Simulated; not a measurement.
# B₂F₂H₄O₂: a short trajectory

What does B₂F₂H₄O₂ do in its first 30 fs with a Nosé-Hoover thermostat, with the temperature set to 1000 K?

Computed with an electronic-structure code, Gaussian basis. Level: revPBE/def2-SVP.

**1. Structure used throughout**

The structure was relaxed beforehand with PBE0-D4 in a triple-zeta def2 set.

SMILES `F[B@H-]1[OH+][B@@H-](F)[OH+]1`, 10 atoms, charge 0, spin multiplicity 1.

Atoms are counted from 1 here; the program's logs count them from 0.

Bond lengths: F1–B2 1.343 Å, B2–O3 1.550 Å, B2–O6 1.550 Å, B2–H7 1.204 Å, O3–B4 1.550 Å, O3–H8 0.960 Å, B4–F5 1.343 Å, B4–O6 1.550 Å, B4–H9 1.204 Å, O6–H10 0.960 Å. Angles: F1–B2–O3 111.5°, F1–B2–O6 111.5°, F1–B2–H7 117.0°, O3–B2–O6 88.1°, O3–B2–H7 112.6°, O6–B2–H7 112.6°, B2–O3–B4 90.6°, B2–O3–H8 115.6°, B4–O3–H8 115.6°, O3–B4–F5 111.5°, O3–B4–O6 88.1°, O3–B4–H9 112.6°, F5–B4–O6 111.5°, F5–B4–H9 117.0°, O6–B4–H9 112.6°, B2–O6–B4 90.6°, B2–O6–H10 115.6°, B4–O6–H10 115.6°.

**2. Dynamics**

Input file in.yaml:

```yaml
crystal:
  periodic: [false, false, false]
  atoms:
    - {symbol: F, position_ang: [-1.311020, 1.427947, 1.124687]}
    - {symbol: B, position_ang: [-0.392259, 0.471782, 0.912611]}
    - {symbol: O, position_ang: [-0.913260, -0.610435, -0.067045]}
    - {symbol: B, position_ang: [0.311728, -0.388315, -0.990314]}
    - {symbol: F, position_ang: [-0.064092, -0.095491, -2.245848]}
    - {symbol: O, position_ang: [0.626162, 0.893193, -0.177156]}
    - {symbol: H, position_ang: [0.139680, -0.001681, 1.883938]}
    - {symbol: H, position_ang: [-1.001738, -1.493224, 0.299232]}
    - {symbol: H, position_ang: [1.152907, -1.239596, -0.854890]}
    - {symbol: H, position_ang: [1.534992, 0.984521, 0.117785]}
basis:
  gaussian: {orbitals: def2-SVP}
hamiltonian: {xc: {name: revPBE}}
md: {timestep: 1 fs, n_steps: 30, ensemble: nvt_nose_hoover, temperature: 1000, initial_velocities: maxwell_boltzmann, seed: 382}
```

Run with:

```console
> dft run in.yaml --threads 4 --pin off --events-out ev --progress --plain --max-ram 10444MiB
```

The log of the run:

```text
Functional definition: revPBE
  name "revPBE"
  cite "Zhang & Yang, Phys. Rev. Lett. 80, 890 (1998) doi:10.1103/PhysRevLett.80.890"
  cite "Perdew, Burke & Ernzerhof, Phys. Rev. Lett. 77, 3865 (1996) doi:10.1103/PhysRevLett.77.3865"
  parameter kappa = 1.245
  parameter beta = 0.06672455060314922
  exchange = pbe_x(kappa = kappa, mu = beta*pi^2/3)
  correlation = pbe_c(beta = beta)
1122 factors; their error is unknown
mean field evaluation 1: about -10932.7381 eV, gradient 6.2e1 eV
mean field evaluation 2: about -10921.6253 eV, gradient 1.0e2 eV
mean field evaluation 4: about -10939.1579 eV, gradient 2.8e0 eV
mean field evaluation 8: about -10939.1656 eV, gradient 3.1e-2 eV
mean field evaluation 16: about -10939.1218 eV, gradient 8.5e-5 eV
mean field -10939.12182231 eV, -402.0053121666 hartree, gradient 8.5e-5 eV, S^2 0.000000; 0 other end points of the search recorded, 0 dependent functions left out
the calculation of the forces begins
reference -10939.12186310 eV, -402.0053136659 hartree; 24, 24 occupied and 80, 80 virtual orbitals, 1122 factors
md step     0: t =     0.00 fs  T =  1000.0 K  F+E_penalty+E_count = -10939.12182231 eV  E_kin = 1.034080 eV  conserved = -10938.08774231 eV  (27 SCF iters)
these checks for a lower state are left out or cut short: starts, cluster_reference, orbital_swaps, neighbouring_geometries, increment
1122 factors; their error is unknown
mean field -10938.89917982 eV, -401.9971302061 hartree, gradient 1.7e-5 eV, S^2 0.000000; 0 other end points of the search recorded, 0 dependent functions left out
the calculation of the forces begins
reference -10938.89922002 eV, -401.9971316837 hartree; 24, 24 occupied and 80, 80 virtual orbitals, 1122 factors
md step     1: t =     1.00 fs  T =   801.2 K  F+E_penalty+E_count = -10938.89917982 eV  E_kin = 0.828533 eV  conserved = -10938.07065089 eV  (28 SCF iters)
these checks for a lower state are left out or cut short: starts, cluster_reference, orbital_swaps, neighbouring_geometries, increment
1122 factors; their error is unknown
mean field -10938.60015860 eV, -401.9861413790 hartree, gradient 1.6e-5 eV, S^2 0.000000; 0 other end points of the search recorded, 0 dependent functions left out
the calculation of the forces begins
reference -10938.60019854 eV, -401.9861428467 hartree; 24, 24 occupied and 80, 80 virtual orbitals, 1122 factors
md step     2: t =     2.00 fs  T =   534.7 K  F+E_penalty+E_count = -10938.60015860 eV  E_kin = 0.552912 eV  conserved = -10938.04728082 eV  (28 SCF iters)
[... from here on, the SCF cycles and remarks between the steps are left out ...]
md step     3: t =     3.00 fs  T =   492.7 K  F+E_penalty+E_count = -10938.56101104 eV  E_kin = 0.509516 eV  conserved = -10938.05159972 eV  (28 SCF iters)
md step     4: t =     4.00 fs  T =   636.6 K  F+E_penalty+E_count = -10938.72898813 eV  E_kin = 0.658310 eV  conserved = -10938.07091850 eV  (28 SCF iters)
md step     5: t =     5.00 fs  T =   711.6 K  F+E_penalty+E_count = -10938.81564853 eV  E_kin = 0.735840 eV  conserved = -10938.08026297 eV  (29 SCF iters)
md step     6: t =     6.00 fs  T =   583.9 K  F+E_penalty+E_count = -10938.67248886 eV  E_kin = 0.603797 eV  conserved = -10938.06939183 eV  (29 SCF iters)
md step     7: t =     7.00 fs  T =   393.8 K  F+E_penalty+E_count = -10938.45859942 eV  E_kin = 0.407264 eV  conserved = -10938.05226202 eV  (30 SCF iters)
md step     8: t =     8.00 fs  T =   322.2 K  F+E_penalty+E_count = -10938.39446102 eV  E_kin = 0.333207 eV  conserved = -10938.06239117 eV  (30 SCF iters)
md step     9: t =     9.00 fs  T =   289.6 K  F+E_penalty+E_count = -10938.36430734 eV  E_kin = 0.299515 eV  conserved = -10938.06615178 eV  (30 SCF iters)
md step    10: t =    10.00 fs  T =   249.2 K  F+E_penalty+E_count = -10938.31000415 eV  E_kin = 0.257733 eV  conserved = -10938.05386751 eV  (29 SCF iters)
md step    11: t =    11.00 fs  T =   323.6 K  F+E_penalty+E_count = -10938.38649577 eV  E_kin = 0.334589 eV  conserved = -10938.05380014 eV  (29 SCF iters)
md step    12: t =    12.00 fs  T =   515.5 K  F+E_penalty+E_count = -10938.59676087 eV  E_kin = 0.533057 eV  conserved = -10938.06609020 eV  (28 SCF iters)
md step    13: t =    13.00 fs  T =   665.1 K  F+E_penalty+E_count = -10938.76141436 eV  E_kin = 0.687758 eV  conserved = -10938.07679592 eV  (29 SCF iters)
md step    14: t =    14.00 fs  T =   624.6 K  F+E_penalty+E_count = -10938.72090574 eV  E_kin = 0.645883 eV  conserved = -10938.07903145 eV  (28 SCF iters)
md step    15: t =    15.00 fs  T =   414.0 K  F+E_penalty+E_count = -10938.48148418 eV  E_kin = 0.428138 eV  conserved = -10938.05809637 eV  (28 SCF iters)
md step    16: t =    16.00 fs  T =   317.9 K  F+E_penalty+E_count = -10938.36620497 eV  E_kin = 0.328777 eV  conserved = -10938.04274542 eV  (28 SCF iters)
md step    17: t =    17.00 fs  T =   488.0 K  F+E_penalty+E_count = -10938.56814669 eV  E_kin = 0.504663 eV  conserved = -10938.06948429 eV  (28 SCF iters)
md step    18: t =    18.00 fs  T =   640.1 K  F+E_penalty+E_count = -10938.73575579 eV  E_kin = 0.661932 eV  conserved = -10938.08084086 eV  (27 SCF iters)
md step    19: t =    19.00 fs  T =   597.5 K  F+E_penalty+E_count = -10938.67633891 eV  E_kin = 0.617826 eV  conserved = -10938.06669388 eV  (29 SCF iters)
md step    20: t =    20.00 fs  T =   486.6 K  F+E_penalty+E_count = -10938.55359044 eV  E_kin = 0.503133 eV  conserved = -10938.05970473 eV  (30 SCF iters)
md step    21: t =    21.00 fs  T =   409.7 K  F+E_penalty+E_count = -10938.47328577 eV  E_kin = 0.423712 eV  conserved = -10938.05975223 eV  (29 SCF iters)
md step    22: t =    22.00 fs  T =   372.5 K  F+E_penalty+E_count = -10938.43488498 eV  E_kin = 0.385221 eV  conserved = -10938.06070420 eV  (30 SCF iters)
md step    23: t =    23.00 fs  T =   358.3 K  F+E_penalty+E_count = -10938.42047314 eV  E_kin = 0.370533 eV  conserved = -10938.06183444 eV  (29 SCF iters)
md step    24: t =    24.00 fs  T =   382.4 K  F+E_penalty+E_count = -10938.43613351 eV  E_kin = 0.395402 eV  conserved = -10938.05354295 eV  (29 SCF iters)
md step    25: t =    25.00 fs  T =   533.6 K  F+E_penalty+E_count = -10938.59588759 eV  E_kin = 0.551782 eV  conserved = -10938.05811174 eV  (28 SCF iters)
md step    26: t =    26.00 fs  T =   728.0 K  F+E_penalty+E_count = -10938.81782891 eV  E_kin = 0.752801 eV  conserved = -10938.08074272 eV  (28 SCF iters)
md step    27: t =    27.00 fs  T =   716.1 K  F+E_penalty+E_count = -10938.80084878 eV  E_kin = 0.740509 eV  conserved = -10938.07805828 eV  (29 SCF iters)
md step    28: t =    28.00 fs  T =   520.7 K  F+E_penalty+E_count = -10938.57737826 eV  E_kin = 0.538428 eV  conserved = -10938.05842513 eV  (30 SCF iters)
md step    29: t =    29.00 fs  T =   392.3 K  F+E_penalty+E_count = -10938.43413317 eV  E_kin = 0.405709 eV  conserved = -10938.04924416 eV  (28 SCF iters)
these checks for a lower state are left out or cut short: starts, cluster_reference, orbital_swaps, neighbouring_geometries, increment
1122 factors; their error is unknown
mean field -10938.51337960 eV, -401.9829523096 hartree, gradient 2.1e-5 eV, S^2 0.000000; 0 other end points of the search recorded, 0 dependent functions left out
the calculation of the forces begins
reference -10938.51341946 eV, -401.9829537744 hartree; 24, 24 occupied and 80, 80 virtual orbitals, 1122 factors
1122 factors; their error is unknown
mean field evaluation 256: about -10938.5134 eV, gradient 4.3e-2 eV
mean field -10938.51337960 eV, -401.9829523096 hartree, gradient 2.1e-5 eV, S^2 0.000000; 1 other end points of the search recorded, 0 dependent functions left out
the calculation of the forces begins
reference -10938.51341946 eV, -401.9829537744 hartree; 24, 24 occupied and 80, 80 virtual orbitals, 1122 factors
md step    30: t =    30.00 fs  T =   462.8 K  F+E_penalty+E_count = -10938.51337960 eV  E_kin = 0.478534 eV  conserved = -10938.05698222 eV  (27 SCF iters)
Total energy: -10938.51341946 eV, -401.9829537744 hartree
Atom 0 at    -1.349341     1.413348     1.133836 Å, force     0.789744    -0.533379    -0.154473 eV/Å
Atom 1 at    -0.372582     0.451835     0.944731 Å, force    -1.664405     1.598424    -1.576453 eV/Å
Atom 2 at    -0.967628    -0.619332    -0.096558 Å, force     1.151075     0.746440     0.265204 eV/Å
Atom 3 at     0.336259    -0.386836    -0.953133 Å, force    -2.602038     2.580785    -1.880508 eV/Å
Atom 4 at    -0.100493    -0.131169    -2.252300 Å, force     0.445377     0.221817     0.612179 eV/Å
Atom 5 at     0.740151     0.975837    -0.183642 Å, force     0.857294    -1.506892     0.963316 eV/Å
Atom 6 at     0.151349     0.059694     1.885155 Å, force     0.915491    -0.924874     1.506726 eV/Å
Atom 7 at    -1.124008    -1.567153     0.084718 Å, force     0.188677     0.282605     0.397327 eV/Å
Atom 8 at     1.066069    -1.220379    -0.908826 Å, force     2.368013    -2.349184     0.591420 eV/Å
Atom 9 at     1.720372     0.953001     0.162371 Å, force    -2.449229    -0.115741    -0.724737 eV/Å
Dipole moment:     0.442568    -0.497839     0.404514 e Å
```

Wall time 29 s (4 threads of Arm Neoverse V2, shared host).

**3. Frames and traces**

One row in 2; energies are counted from the first frame:

```tsv
time (fs)	T (K)	potential (meV)	conserved (meV)	B4–H9 (Å)
0.0	1000	0.0	0.00	1.204
2.0	535	521.7	40.46	1.098
4.0	637	392.8	16.82	1.134
6.0	584	449.3	18.35	1.268
8.0	322	727.4	25.35	1.372
10.0	249	811.8	33.87	1.385
12.0	515	525.1	21.65	1.303
14.0	625	400.9	8.71	1.168
16.0	318	755.6	45.00	1.094
18.0	640	386.1	6.90	1.167
20.0	487	568.2	28.04	1.299
22.0	373	686.9	27.04	1.379
24.0	382	685.7	34.20	1.364
26.0	728	304.0	7.00	1.264
28.0	521	544.4	29.32	1.139
30.0	463	608.4	30.76	1.109
```

Positions (Å) and forces (eV/Å) at 30.0 fs:

```xyz
10

F    -1.349    1.413    1.134    0.790   -0.533   -0.154
B    -0.373    0.452    0.945   -1.664    1.598   -1.576
O    -0.968   -0.619   -0.097    1.151    0.746    0.265
B     0.336   -0.387   -0.953   -2.602    2.581   -1.881
F    -0.100   -0.131   -2.252    0.445    0.222    0.612
O     0.740    0.976   -0.184    0.857   -1.507    0.963
H     0.151    0.060    1.885    0.915   -0.925    1.507
H    -1.124   -1.567    0.085    0.189    0.283    0.397
H     1.066   -1.220   -0.909    2.368   -2.349    0.591
H     1.720    0.953    0.162   -2.449   -0.116   -0.725
```

**4. Results**

| quantity | value |
| --- | --- |
| length | 30 steps of 1.0 fs |
| temperature, first and last frame | 1000, 463 K |
| temperature, second half | mean 489 K, from 318 to 728 K |
| swing of the potential | 812 meV |
| largest change of the conserved energy | 45.00 meV |
| range of B4–H9 | 1.094 to 1.391 Å |

**Reading.** The temperature starts at 1000 K and ranges from 249 to 1000 K; in so small a system it swings widely. The conserved energy moves by 45.00 meV, 5.5 % of the potential's swing. B4–H9 swings most, by 0.30 Å; no bond breaks. A run of 30 fs gives no averages.
